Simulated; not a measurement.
# Zn2In2S5: guest atoms put in, part 3 of 4

Aim: for Zn2In2S5, relax the crystal, test it as a host for Na and test it as a host for Mg.

DFT r2SCAN, scalar-relativistic, plane waves, PAW.

## (4) Full relaxation

Contents of input.yaml:

```yaml
crystal:
  lattice:
    - [1.9410577042, 1.1206701881, 15.2569743103]
    - [-1.9410577042, 1.1206701881, 15.2569743103]
    - [0.0, -2.2413403761, 15.2569743103]
  atoms:
    - { symbol: Zn, position: [0.6870153599, 0.6870153599, 0.6870153599] }
    - { symbol: Zn, position: [0.5175617439, 0.5175617439, 0.5175617439] }
    - { symbol: In, position: [0.1028788383, 0.1028788383, 0.1028788383] }
    - { symbol: In, position: [0.9243469232, 0.9243469232, 0.9243469232] }
    - { symbol: S, position: [0.6131905283, 0.6131905283, 0.6131905283] }
    - { symbol: S, position: [0.4688184341, 0.4688184341, 0.4688184341] }
    - { symbol: S, position: [0.7414501258, 0.7414501258, 0.7414501258] }
    - { symbol: S, position: [0.00692326, 0.00692326, 0.00692326] }
    - { symbol: S, position: [0.8698147864, 0.8698147864, 0.8698147864] }
basis:
  ecutwfc: 500
kpoints:
  mp_grid: { grid: [12, 12, 12] }
hamiltonian:
  xc: r2scan
scf:
  occupations: { method: gaussian, width: 0.01 }
output:
  forces: true
  stress: true
  eigenvalues: true
relax:
  adjacent_minimum: "off"
  f_tol: 0.02
  max_steps: 70
  cell: { stress_tol: 0.1 }
```

Launch:

```sh
$ dft run input.yaml --threads 2 --pin off --max-ram 5120MiB --backend cpu --events-out ev --progress --plain --runs-dir out
```

The log of the run:

```text
Warning: RAYON_NUM_THREADS=2 ignored (pool sized by the plan → 2); use --threads N
basis.fft_grid_basis auto: the FFT boxes are laid along the combinations [[1, 0, -1], [0, 1, -1], [0, 0, 1]] of the cell's own vectors, 3.882, 3.882 and 15.421 Å long. The dense box has 30×30×120 points. Along the cell's own vectors, as sized, it would have 120×120×120, 16.00 times as many. Of the 6 symmetry operations that the crystal satisfies within crystal.symmetry.tolerance (time reversal apart; of a slab, those that keep its plane) the dense box along the cell's own vectors carries 6, and the one as laid loses 4 of those. basis.fft_grid_basis: typed keeps the cell's own vectors: state it where this run's energies or levels are differenced outside the engine with another run's, or held beside a run that keeps those vectors.
Engine: dft, aarch64-unknown-linux-gnu
Pseudopotentials: kind: paw
Pseudopotential: Zn, paw, valence charge 12, recommended cutoff 500 eV (meta_gga), Zn.paw
Pseudopotential: In, paw, valence charge 13, recommended cutoff 500 eV (meta_gga), In.paw
Pseudopotential: S, paw, valence charge 6, recommended cutoff 500 eV (meta_gga), S.paw
Functional definition: r2SCAN
  parameter k0 = 0.174
  parameter k1 = 0.065
  parameter a1 = 4.9479
  exchange = r2scan_x(k0 = k0, k1 = k1, a1 = a1)
  correlation = r2scan_c
Crystal: 9 atoms, lattice volume = 199.130 Å³
Basis set: ecut = 500 eV, 5011 PW (Γ), FFT grids on a1−a3, a2−a3, a3, exchange–correlation on 120×120×480 points (64 copies of the dense FFT grid, shifted against one another)
Bands: 49, of which v1, the nominal top of the filled ones, is band 40 counted from 1 (39 counted from 0)
Symmetry: 6 space group operations
Space group: R3m (ITA 160), of the structure as read, at distance tolerance 5.8e-5 Å
k-points: 189 of 1728 (time reversal used)
Non-local potential: Zn, projectors of the file, l = 0: 2, l = 1: 2, l = 2: 3, l = 3: 1
Non-local potential: In, projectors of the file, l = 0: 2, l = 1: 2, l = 2: 2, l = 3: 2
Non-local potential: S, projectors of the file, l = 0: 2, l = 1: 2, l = 2: 2
PAW form: soft (Blöchl's): semilocal exchange-correlation on the pseudo side does not see the compensation charge
PAW frozen core: Zn, regenerated for the run's functional (the file was generated under x = pbe(κ = 0.804, μ = 0.2195149727645171), c = pbe(β = 0.06672455060314922))
PAW frozen core: In, regenerated for the run's functional (the file was generated under x = pbe(κ = 0.804, μ = 0.2195149727645171), c = pbe(β = 0.06672455060314922))
PAW frozen core: S, regenerated for the run's functional (the file was generated under x = pbe(κ = 0.804, μ = 0.2195149727645171), c = pbe(β = 0.06672455060314922))
PAW one-centre angular grid: Zn, 590 points (default); XC on 261 of its mesh's 2673 points in the sphere
PAW one-centre angular grid: In, 590 points (default); XC on 289 of its mesh's 2783 points in the sphere
PAW one-centre angular grid: S, 302 points (default); XC on 160 Gauss nodes
Initial density: superposition of atomic densities (neutral atoms: chi_scale 0, normalization atom), corrected by the library's trained network
Initial wavefunctions: pseudopotential atomic-orbital guess
Functional: x = r2scan, c = r2scan; τ floored in thin density (d = 2e-4 eV/Å³)
SCF iter   1: F=—  HF=-22411.109998 eV  |F-HF|=—  |Δ(HF+E_count)|=         —  Δρ=1.18e-2  dr2=2.43e-1  dr2_τ=3.96e-2  ethr=1.77e-3  ⟨swp⟩=7.6  Hψ=39879  notcnv=0
preconditioner: auto → Resta (q_TF=auto, 2.344 Å⁻¹)  ε∞=4.5  [insulator: Δε(μ)=0.769 eV  Ē_g=12.650 eV  σ=0.010 eV  W_gap=1.00  n_scr=52 (ndim 8)  ℏωp=23.5 eV  f_vac=0.031  D(μ)=0.00/eV (n_scr^D=0)  ε∞_Penn≈4.5]
SCF iter   2: F=—  HF=-22411.117120 eV  |F-HF|=—  |Δ(HF+E_count)|=   7.12e-3  Δρ=3.49e-3  dr2=3.69e-2  dr2_τ=8.10e-4  ethr=3.03e-4  ⟨swp⟩=2.8  Hψ=16628  notcnv=0  defer=778
SCF iter   3: F=—  HF=-22411.109150 eV  |F-HF|=—  |Δ(HF+E_count)|=   7.97e-3  Δρ=2.93e-3  dr2=1.61e-2  dr2_τ=1.45e-4  ethr=4.61e-5  ⟨swp⟩=2.1  Hψ=14152  notcnv=0  defer=778
SCF iter   4: F=—  HF=-22411.106358 eV  |F-HF|=—  |Δ(HF+E_count)|=   2.79e-3  Δρ=5.85e-4  dr2=9.36e-4  dr2_τ=2.19e-5  ethr=2.01e-5  ⟨swp⟩=3.0  Hψ=16772  notcnv=0  defer=765
SCF iter   5: F=—  HF=-22411.106471 eV  |F-HF|=—  |Δ(HF+E_count)|=   1.13e-4  Δρ=1.85e-4  dr2=1.21e-4  dr2_τ=2.88e-6  ethr=1.17e-6  ⟨swp⟩=2.0  Hψ=14325  notcnv=0  defer=765
SCF iter   6: F=—  HF=-22411.106494 eV  |F-HF|=—  |Δ(HF+E_count)|=   2.30e-5  Δρ=1.03e-4  dr2=1.79e-5  dr2_τ=6.05e-7  ethr=1.51e-7  ⟨swp⟩=2.0  Hψ=14019  notcnv=0  defer=765
SCF iter   7: F=—  HF=-22411.106317 eV  |F-HF|=—  |Δ(HF+E_count)|=   1.77e-4  Δρ=5.52e-5  dr2=4.45e-6  dr2_τ=9.56e-8  ethr=2.24e-8  ⟨swp⟩=2.0  Hψ=13391  notcnv=0  defer=765
SCF iter   8: F=—  HF=-22411.106316 eV  |F-HF|=—  |Δ(HF+E_count)|=   1.51e-6  Δρ=1.65e-5  dr2=5.53e-7  dr2_τ=8.36e-9  ethr=5.56e-9  ⟨swp⟩=2.0  Hψ=13221  notcnv=0  defer=765
SCF iter   9: F=-22411.106316 eV  HF=-22411.106316 eV  |F-HF|=3.04e-8  |Δ(HF+E_count)|=   4.37e-7  Δρ=4.38e-6  dr2=9.40e-8  dr2_τ=3.88e-9  ethr=1.25e-10  ⟨swp⟩=12.0  Hψ=42458  notcnv=0
SCF 1 converged in 9 iterations: F = -22411.106316 eV  dr2 = 9.40e-8
relax step   1: F+E_penalty+E_count = -22411.10631599 eV  Δ(F+E_penalty+E_count) = +0.000e0 eV  max|allowed force component| = 1.256e-2 eV/Å  Δτ_max = 0.0000 Å  P = +0.012 GPa  Ω = 199.130 Å³  (9 SCF iters, dr2 threshold 1.00e-7 eV, accepted)
Initial density: handed on by an earlier stage of this run
Initial wavefunctions: pseudopotential atomic-orbital guess (no wavefunctions were taken with the density)
iter 1 solved again at ethr=2.03e-7 eV; its pass at ethr=3.10e-3 eV (dr2=1.63e-4 eV) is discarded
SCF iter   1: F=—  HF=-22411.106490 eV  |F-HF|=—  |Δ(HF+E_count)|=         —  Δρ=4.57e-6  dr2=9.64e-8  dr2_τ=3.87e-9  ethr=2.03e-7  ⟨swp⟩=3.7  Hψ=67266  notcnv=0
eigensolver tolerance schedule: the retry pair's looser diagonalisation over-reported the residual by 1686.14 of it (diagonalisation noise at 0.12 of the residual, at the tolerance the schedule requests for it); recorded, not acted on — ethr = c·dr2/N_el stays at c = 1.0e-1
preconditioner: auto → Resta (q_TF=auto, 2.344 Å⁻¹)  ε∞=4.6  [insulator: Δε(μ)=0.284 eV  Ē_g=12.472 eV  σ=0.010 eV  W_gap=1.00  n_scr=52 (ndim 8)  ℏωp=23.5 eV  f_vac=0.030  D(μ)=0.00/eV (n_scr^D=0)  ε∞_Penn≈4.6]
SCF iter   2: F=—  HF=-22411.106316 eV  |F-HF|=—  |Δ(HF+E_count)|=   1.74e-4  Δρ=2.57e-6  dr2=2.06e-8  dr2_τ=4.39e-10  ethr=1.21e-10  ⟨swp⟩=3.0  Hψ=17727  notcnv=0
SCF iter   3: F=—  HF=-22411.106316 eV  |F-HF|=—  |Δ(HF+E_count)|=   9.95e-9  Δρ=1.64e-6  dr2=7.29e-9  dr2_τ=8.84e-11  ethr=2.58e-11  ⟨swp⟩=2.5  Hψ=13812  notcnv=0
SCF iter   4: F=—  HF=-22411.106316 eV  |F-HF|=—  |Δ(HF+E_count)|=   3.10e-9  Δρ=9.38e-7  dr2=1.87e-9  dr2_τ=4.57e-11  ethr=9.12e-12  ⟨swp⟩=2.0  Hψ=13808  notcnv=0
SCF iter   5: F=-22411.106316 eV  HF=-22411.106316 eV  |F-HF|=1.09e-11  |Δ(HF+E_count)|=  6.91e-11  Δρ=1.37e-7  dr2=3.98e-11  dr2_τ=1.74e-12  ethr=1.00e-12  ⟨swp⟩=3.0  Hψ=37910  notcnv=0
SCF 2 converged in 5 iterations: F = -22411.106316 eV  dr2 = 3.98e-11
relax step   2: F+E_penalty+E_count = -22411.10631604 eV  Δ(F+E_penalty+E_count) = -4.678e-8 eV  max|allowed force component| = 1.249e-2 eV/Å  Δτ_max = 0.0000 Å  P = +0.012 GPa  Ω = 199.130 Å³  stress off target by 1.63e-2 GPa  SCF on the basis re-selected at this cell (its energy is not comparable with the rows above)  (5 SCF iters)
basis re-selected at this cell: Δ(F+E_penalty+E_count) = -4.678e-8 eV, ΔP = -0.000 GPa vs the last step (what re-selecting the basis moved, of the pressure what is left beyond the Pulay correction that the steps carried, after the strain that the cell walked since its last selection, with what the two solves' SCF thresholds leave and, on support functions, any second-order correction that the steps lacked; it is no measure of the basis error at this ecutwfc). This SCF's stress stands 1.63e-2 GPa from its target on what of the cell is left free (relax.cell.stress_tol is 1.00e-1 GPa) and its largest allowed force component is 1.25e-2 eV/Å (relax.f_tol is 2.00e-2 eV/Å): within both
SCF converged after 5 iterations
Free energy (F): -22411.106316 eV
Harris-Foulkes:  -22411.106316 eV  (|F-HF|=1.09e-11)
Internal energy: -22411.106316 eV  (E = F + TS)
E sigma→0 (E₀):  -22411.106316 eV
Fermi energy:    6.949092 eV
--- Per-component energies (eV) ---
  E_band       = -152.879512
  E_kinetic    = 1279.844145
  E_local      = -7275.514361  (includes V_loc(G=0)·N_el)
  E_nonlocal   = 2118.241923
  E_hartree    = 2976.896374
  E_xc         = -1105.187357
  E_vxc        = -788.014103  (∫ρ·V_xc dr)
  E_paw        = -15124.037507  (= ΣΔE_a)
  E_vpaw       = -1483.265036  (= ΣTr[D̂ρ^β])
  E_aug_tail   = -0.000093  (compensation charges beyond the density's cutoff)
  E_vtau       = 42.035186  (kinetic-family band-sum trace: ∫τ·v_τ [+ j·A + Jᵃ·Aᵃ] dr)
  E_ewald      = -5282.366460
  E_core_change = 1.017020  (= ΣΔE_core)
  E_smearing   = -0.000000  (= −TS)
  E_closure    = -0.000000  (closes the sum)
  Σ components = -22411.106316   (vs F -22411.106316, Δ=0.00e0)
--- Forces (eV/Å), atoms counted from 1 ---
  atom   1  Zn     0.00000000    -0.00000000    -0.00299123
  atom   2  Zn     0.00000000    -0.00000000    -0.00835598
  atom   3  In     0.00000000    -0.00000000    -0.00015005
  atom   4  In     0.00000000    -0.00000000    -0.00298432
  atom   5  S      0.00000000     0.00000000     0.00593505
  atom   6  S      0.00000000     0.00000000     0.01249224
  atom   7  S      0.00000000     0.00000000     0.00395087
  atom   8  S      0.00000000    -0.00000000    -0.00242771
  atom   9  S     -0.00000000    -0.00000000    -0.00547541
  max |Σ_I F_I| component: 6.55e-6 eV/Å
--- Stress (GPa, compression-positive) ---
        0.010382       0.000000       0.000000
        0.000000       0.010382       0.000000
        0.000000       0.000000       0.016300
  P = ⅓ Tr σ = 0.0124 GPa (0.124 kbar)
--- Band table (eV; the first three rows and the last of 189) ---
  k-point 0: bands = ["-10.0525", "-9.8096", "-9.8096", "-9.5994", "-9.5994", "-8.8366", "-8.3034", "-8.3034", "-8.2815", "-8.1497", "-8.1497", "-7.9321", "-7.3910", "-6.3417", "-5.5970", "-1.3864", "-1.3821", "-1.3821", "-1.0009", "-1.0009", "-0.2659", "0.6296", "0.6296", "0.8691", "1.0793", "1.0793", "1.3297", "3.1957", "3.5144", "3.5144", "3.8099", "4.1177", "4.1177", "5.1830", "5.1830", "5.4692", "5.4692", "6.0429", "6.8063", "6.8063", "7.0907", "8.1844", "9.1932", "10.0778", "10.6138", "10.9903", "10.9903", "11.0861", "12.0556"]
  k-point 1: bands = ["-10.0656", "-9.8265", "-9.8024", "-9.6053", "-9.5988", "-8.7493", "-8.3453", "-8.2978", "-8.2630", "-8.1568", "-8.1490", "-7.8868", "-7.3480", "-6.2692", "-5.5578", "-1.3824", "-1.3724", "-1.3705", "-1.0058", "-1.0004", "-0.2325", "0.6306", "0.6436", "0.8688", "1.0680", "1.0794", "1.3513", "3.0083", "3.2080", "3.4213", "3.6953", "4.0108", "4.0416", "4.7603", "5.0079", "5.2741", "5.5377", "6.1374", "6.3835", "6.7129", "7.4318", "8.5030", "9.3675", "10.3336", "10.6540", "10.9241", "11.1292", "11.2375", "11.8836"]
  k-point 2: bands = ["-10.1109", "-9.8478", "-9.7836", "-9.6175", "-9.5966", "-8.5263", "-8.4412", "-8.2836", "-8.2288", "-8.1679", "-8.1457", "-7.7578", "-7.2173", "-6.0813", "-5.4488", "-1.3777", "-1.3463", "-1.3289", "-1.0180", "-0.9979", "-0.1560", "0.6377", "0.6821", "0.8542", "1.0446", "1.0807", "1.3613", "2.2853", "2.7706", "3.1835", "3.2511", "3.8413", "3.8473", "4.1887", "4.6860", "4.7408", "5.5768", "5.6487", "6.2348", "6.4747", "7.8968", "9.0070", "9.5690", "10.0983", "10.8660", "11.3026", "11.4660", "11.5319", "11.8928"]
  k-point 188: bands = ["-10.0525", "-9.8096", "-9.8096", "-9.5994", "-9.5994", "-8.8363", "-8.3034", "-8.3034", "-8.2818", "-8.1497", "-8.1497", "-7.9352", "-7.3842", "-6.3506", "-5.5912", "-1.3839", "-1.3821", "-1.3821", "-1.0009", "-1.0009", "-0.2604", "0.6296", "0.6296", "0.6817", "1.0793", "1.0793", "1.7542", "2.5971", "3.5145", "3.5145", "4.1174", "4.1174", "4.3953", "5.1843", "5.1843", "5.4681", "5.4681", "5.5877", "6.8064", "6.8064", "7.4604", "8.1111", "9.0971", "10.2076", "10.3316", "10.9928", "10.9928", "11.2730", "12.0417"]
--- Relaxed structure (1 steps of the walk, 1 accepted, 1 SCFs on fresh bases) ---
  F+E_penalty+E_count = -22411.10631604 eV   max|allowed force component| = 1.249e-2 eV/Å   (the final SCF, on the basis selected at the relaxed cell)
  cell:  # Å, volume = 199.1297 Å³
    - [1.9410577042296178, 1.1206701880662335, 15.256974310298776]
    - [-1.9410577042296178, 1.1206701880662335, 15.256974310298776]
    - [0.0, -2.241340376082467, 15.256974310302448]
  atoms:
    - { symbol: Zn, position: [0.6870153599, 0.6870153599, 0.6870153599] }
    - { symbol: Zn, position: [0.5175617439, 0.5175617439, 0.5175617438999999] }
    - { symbol: In, position: [0.1028788383, 0.1028788383, 0.10287883829999997] }
    - { symbol: In, position: [0.9243469232000001, 0.9243469232000001, 0.9243469231999999] }
    - { symbol: S, position: [0.6131905283, 0.6131905283, 0.6131905283] }
    - { symbol: S, position: [0.46881843410000007, 0.46881843410000007, 0.4688184340999999] }
    - { symbol: S, position: [0.7414501258000001, 0.7414501258000001, 0.7414501257999998] }
    - { symbol: S, position: [0.006923259999999999, 0.006923259999999999, 0.006923259999999998] }
    - { symbol: S, position: [0.8698147864, 0.8698147864, 0.8698147863999998] }
```

Wall time 5.7 min (2 threads of Arm Neoverse V2, shared host); peak memory 2 GiB.

Step by step:

```
step  energy from step 1 (eV/cell)  largest force component (eV/Å)  pressure (GPa)  volume (Å³)
   1                        0.0000                          0.0126            0.01       199.13
   2                        0.0000                          0.0125            0.01       199.13
```

Step 1 is the start. Step 2 repeats the geometry before it on a plane-wave basis chosen anew for that cell, so its energy need not be comparable with the rows above.

Lengths and angles in the start's conventional setting:

|  | before | after | change |
| --- | --- | --- | --- |
| a (Å) | 3.882 | 3.882 | 0.0 % |
| b (Å) | 3.882 | 3.882 | 0.0 % |
| c (Å) | 45.771 | 45.771 | 0.0 % |
| volume (Å³/atom) | 22.13 | 22.13 | 0.0 % |
| shortest distance (Å) | 2.231 | 2.231 | 0.0 % |
| space group (0.01 Å) | R3m | R3m | same |

The run keeps the 6 symmetry operations of the start, so it could not have lowered the symmetry.

(Continued in part 4 of 4.)
